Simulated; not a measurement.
LaTl: convergence with smearing width

The system is LaTl.

```
Tl La
1.0
     3.93600    0.00000    0.00000
     0.00000    3.93600    0.00000
     0.00000    0.00000    3.93600
Tl La
1 1
Direct
  0.50000 0.50000 0.50000
  0.00000 0.00000 0.00000
```

| Quantity | Value |
| --- | --- |
| Program | unnamed code |
| Task | convergence study |
| Functional | PBEsol |
| Potentials or basis | built-in PAW |
| Cutoff | 420 eV (not typed: the program's choice for these potentials) |
| k mesh | 6 × 6 × 6 |
| Occupations | methfessel-paxton, width 0.3 eV |
| Spin | spin-orbit coupling, no magnetisation |

These are the settings of the first run; the series varies smearing width, with any setting tied to it.

Hardware: 2 threads of Arm Neoverse V2 (shared host).

```
smearing width  energy less the tightest run, at zero smearing (meV/atom)  pressure (GPa)  SCF cycles  CPU time (s)  peak memory (GiB)
        0.3 eV                                                      -0.94           -1.12           7           6.3               0.52
        0.2 eV                                                      -0.79           -1.16           7           6.2               0.51
       0.15 eV                                                      -0.78           -1.20           7           6.2               0.51
        0.1 eV                                                      -0.78           -1.25           8           7.6               0.52
       0.05 eV                                                      -0.34           -1.23           8           7.4               0.52
      0.025 eV                                                      -0.13           -1.21           8           6.7               0.52
       0.01 eV                                                      -0.03           -1.18           8           6.7               0.52
      0.005 eV                                                       0.00           -1.17           8           6.7               0.52
```

Against the tightest run, the energy stays within 1 meV/atom from 0.3 eV on; the pressure stays within 0.1 GPa from 0.3 eV on. Narrower smearing needs a denser k mesh, so at a fixed mesh the narrowest width isn't the most accurate. The tightest run that finished is the yardstick and may itself not be fully converged.

Caveat, for the tightest run too: the PAW data sets come from PBE, with cores solved anew for the run's functional, which leaves a small shift of forces and pressure.
